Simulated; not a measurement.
# C3NNa: geometry at several levels

The task, for C3NNa: geometry at several levels.

Computed with an electronic-structure code (the levels named in each step, unless a step's input says otherwise).

**Measured values to compare with.**

“Discovery of two metallic cyanoacetylides in IRC+10216: HMgCCCN and NaCCCN”, 2023, arxiv:2304.01066 reports, for the gas of C3NNa: rotational constant 1321.09 ± 0.000027 MHz.

The runs below are set against these values where they give the same quantity.

## Step 1: Starting point

Bond lengths: N1–C2 1.153 Å, C2–C3 1.364 Å, C3–C4 1.220 Å, C4–Na5 2.174 Å. Angles: N1–C2–C3 180.0°, C2–C3–C4 180.0°, C3–C4–Na5 180.0°.

Coordinates:

```xyz
5

N     0.0000    0.0000   -2.6636
C     0.0000    0.0000   -1.5104
C     0.0000    0.0000   -0.1466
C     0.0000    0.0000    1.0733
Na    0.0000    0.0000    3.2473
```

## Step 2: A rough first relaxation, PBE-D4/def2-SVP

This run stands in another session on the same molecule. It ended at:

```xyz
5

N     0.0000    0.0000   -2.7181
C     0.0000    0.0000   -1.5355
C     0.0000    0.0000   -0.1629
C     0.0000    0.0000    1.0885
Na    0.0000    0.0000    3.3279
```

## Step 3: Relaxation, r2SCAN-D4/def2-TZVPP

Contents of input.yaml:

```yaml
crystal:
  periodic: [false, false, false]
  atoms:
    - { symbol: "N", position_ang: [0.0, 0.0, -2.71806694] }
    - { symbol: C, position_ang: [0.0, 0.0, -1.53551541] }
    - { symbol: C, position_ang: [0.0, 0.0, -0.16285575] }
    - { symbol: C, position_ang: [0.0, 0.0, 1.08852505] }
    - { symbol: Na, position_ang: [0.0, 0.0, 3.32790306] }
basis:
  gaussian: { orbitals: def2-TZVPP }
hamiltonian:
  xc: r2scan
  dispersion: d4
relax:
  f_tol: 0.002
  max_steps: 150
```

Command:

```sh
> dft run input.yaml --threads 4 --pin off --max-ram 10240MiB --backend cpu --events-out ev --progress --plain --runs-dir out
```

The program printed (excerpt; [...] marks lines left out):

```text
Warning: RAYON_NUM_THREADS=4 ignored (pool sized by the plan → 4); use --threads N
[...]
Functional definition: r2SCAN
[...]
972 factors; their error is unknown
[...]
mean field -9013.01037135 eV, -331.2220219092 hartree, gradient 2.1e-5 eV, S^2 0.000000; 0 other end points of the search recorded, 0 dependent functions left out
[...]
reference -9013.01039110 eV, -331.2220226351 hartree; 18, 18 occupied and 138, 138 virtual orbitals, 972 factors
relax step   1: F+E_penalty+E_count = -9013.03330955 eV  Δ(F+E_penalty+E_count) = +0.000e0 eV  max|allowed force component| = 1.812e0 eV/Å  Δτ_max = 0.0000 Å  (31 SCF iters, accepted)
[...]
relax step   4: F+E_penalty+E_count = -9013.06770999 eV  Δ(F+E_penalty+E_count) = -2.383e-6 eV  max|allowed force component| = 9.152e-3 eV/Å  Δτ_max = 0.0006 Å  (36 SCF iters, accepted)
[...]
relax step   5: F+E_penalty+E_count = -9013.06771188 eV  Δ(F+E_penalty+E_count) = -1.894e-6 eV  max|allowed force component| = 5.599e-4 eV/Å  Δτ_max = 0.0005 Å  (36 SCF iters, accepted)
972 factors; their error is unknown
[...]
mean field -9013.04467970 eV, -331.2232827178 hartree, gradient 2.0e-5 eV, S^2 0.000000; 1 other end points of the search recorded, 0 dependent functions left out
[...]
reference -9013.04469915 eV, -331.2232834326 hartree; 18, 18 occupied and 138, 138 virtual orbitals, 972 factors
Total energy: -9013.06773133 eV, -331.2241298497 hartree
Atom 0 at     0.000000     0.000000    -2.691037 Å, force    -0.000000     0.000000    -0.000096 eV/Å
Atom 1 at     0.000000    -0.000000    -1.525774 Å, force     0.000000    -0.000000     0.000436 eV/Å
Atom 2 at    -0.000000    -0.000000    -0.165871 Å, force    -0.000000    -0.000000    -0.000560 eV/Å
Atom 3 at    -0.000000    -0.000000     1.067514 Å, force    -0.000000     0.000000     0.000452 eV/Å
Atom 4 at     0.000000     0.000000     3.315158 Å, force     0.000000     0.000000    -0.000232 eV/Å
Dipole moment:     0.000000    -0.000000     2.732948 e Å
```

It took 16 s on 4 threads of Arm Neoverse V1, shared host; peak memory 0.29 GiB.

Relaxation path:

```csv
step,E - E(step 1) (eV),largest force component (eV/Å)
1,0.0000,1.8120
2,-0.0340,0.1803
3,-0.0344,0.0291
4,-0.0344,0.0092
5,-0.0344,0.0006
```

Step 1 is the start.

Before: Bond lengths: N1–C2 1.183 Å, C2–C3 1.373 Å, C3–C4 1.251 Å, C4–Na5 2.239 Å. Angles: N1–C2–C3 180.0°, C2–C3–C4 180.0°, C3–C4–Na5 180.0°.

After: Bond lengths: N1–C2 1.165 Å, C2–C3 1.360 Å, C3–C4 1.233 Å, C4–Na5 2.248 Å. Angles: N1–C2–C3 180.0°, C2–C3–C4 180.0°, C3–C4–Na5 180.0°.

## Step 4: Relaxation, B3LYP-D4/def2-TZVPP

input.yaml: that of step 3 with these lines changed.

```diff
@@ -11,3 +11,3 @@
 hamiltonian:
-  xc: r2scan
+  xc: { name: B3LYP }
   dispersion: d4
```

Command:

```sh
> dft run input.yaml --threads 4 --pin off --max-ram 10240MiB --backend cpu --events-out ev --progress --plain --runs-dir out
```

The program printed (excerpt; [...] marks lines left out):

```text
Warning: RAYON_NUM_THREADS=4 ignored (pool sized by the plan → 4); use --threads N
[...]
Functional definition: B3LYP
[...]
972 factors; their error is unknown
[...]
mean field -9016.89989218 eV, -331.3649591633 hartree, gradient 1.5e-5 eV, S^2 0.000000; 0 other end points of the search recorded, 0 dependent functions left out
[...]
reference -9016.90016249 eV, -331.3649690972 hartree; 18, 18 occupied and 138, 138 virtual orbitals, 972 factors
relax step   1: F+E_penalty+E_count = -9017.05716154 eV  Δ(F+E_penalty+E_count) = +0.000e0 eV  max|allowed force component| = 2.418e0 eV/Å  Δτ_max = 0.0000 Å  (34 SCF iters, accepted)
[...]
relax step   3: F+E_penalty+E_count = -9017.11267483 eV  Δ(F+E_penalty+E_count) = -3.466e-4 eV  max|allowed force component| = 1.367e-2 eV/Å  Δτ_max = 0.0024 Å  (38 SCF iters, accepted)
[...]
relax step   4: F+E_penalty+E_count = -9017.11267606 eV  Δ(F+E_penalty+E_count) = -1.228e-6 eV  max|allowed force component| = 1.303e-3 eV/Å  Δτ_max = 0.0001 Å  (39 SCF iters, accepted)
972 factors; their error is unknown
[...]
mean field -9016.95414191 eV, -331.3669528042 hartree, gradient 1.2e-5 eV, S^2 0.000000; 1 other end points of the search recorded, 0 dependent functions left out
[...]
reference -9016.95441043 eV, -331.3669626722 hartree; 18, 18 occupied and 138, 138 virtual orbitals, 972 factors
Total energy: -9017.11294458 eV, -331.3727886947 hartree
Atom 0 at     0.000000     0.000000    -2.684952 Å, force     0.000000     0.000000    -0.000103 eV/Å
Atom 1 at     0.000000     0.000000    -1.525560 Å, force    -0.000000    -0.000000    -0.001060 eV/Å
Atom 2 at    -0.000000    -0.000000    -0.159501 Å, force    -0.000000    -0.000000     0.001303 eV/Å
Atom 3 at    -0.000000    -0.000000     1.067537 Å, force     0.000000     0.000000    -0.000072 eV/Å
Atom 4 at     0.000000     0.000000     3.302465 Å, force     0.000000     0.000000    -0.000068 eV/Å
Dipole moment:     0.000000    -0.000000     2.678036 e Å
```

Run time: 9.5 s. Hardware: 4 threads of Arm Neoverse V1, shared host; peak memory 0.31 GiB.

The steps of the relaxation:

```csv
step,energy from step 1 (eV),largest force component (eV/Å)
1,0.0000,2.4179
2,-0.0552,0.2203
3,-0.0555,0.0137
4,-0.0555,0.0013
```

Step 1 is the start.

Before: Bond lengths: N1–C2 1.183 Å, C2–C3 1.373 Å, C3–C4 1.251 Å, C4–Na5 2.239 Å. Angles: N1–C2–C3 180.0°, C2–C3–C4 180.0°, C3–C4–Na5 180.0°.

After: Bond lengths: N1–C2 1.159 Å, C2–C3 1.366 Å, C3–C4 1.227 Å, C4–Na5 2.235 Å. Angles: N1–C2–C3 180.0°, C2–C3–C4 180.0°, C3–C4–Na5 180.0°.

## Step 5: The levels compared

```
               level  N1–C2 (Å)  C2–C3 (Å)  C3–C4 (Å)  rotational constants (MHz)  dipole (D)  CPU time
r2SCAN-D4/def2-TZVPP     1.1653     1.3599     1.2334                      1320.2       13.13      52 s
 B3LYP-D4/def2-TZVPP     1.1594     1.3661     1.2270                      1328.2       12.86      35 s
```

Constants are for the commonest isotopes at the equilibrium geometry; times are CPU times of the relaxations.

## Step 6: Results

```
                    quantity    value
N1–C2 at B3LYP-D4/def2-TZVPP  1.159 Å
C2–C3 at B3LYP-D4/def2-TZVPP  1.366 Å
C3–C4 at B3LYP-D4/def2-TZVPP  1.227 Å
```

In words: The N–C distance spreads over 0.006 Å, from B3LYP-D4/def2-TZVPP (shortest) to r2SCAN-D4/def2-TZVPP. The geometry at B3LYP-D4/def2-TZVPP gives a rotational constant B of 1328.2 MHz for the commonest isotopes; measured is 1321.09 MHz (“Discovery of two metallic cyanoacetylides in IRC+10216: HMgCCCN and NaCCCN”, 2023, arxiv:2304.01066), a miss of +0.5 %. Ground-state constants hold zero-point motion. The misses by level: r2SCAN-D4/def2-TZVPP -0.1 % (52 s); B3LYP-D4/def2-TZVPP +0.5 % (35 s).
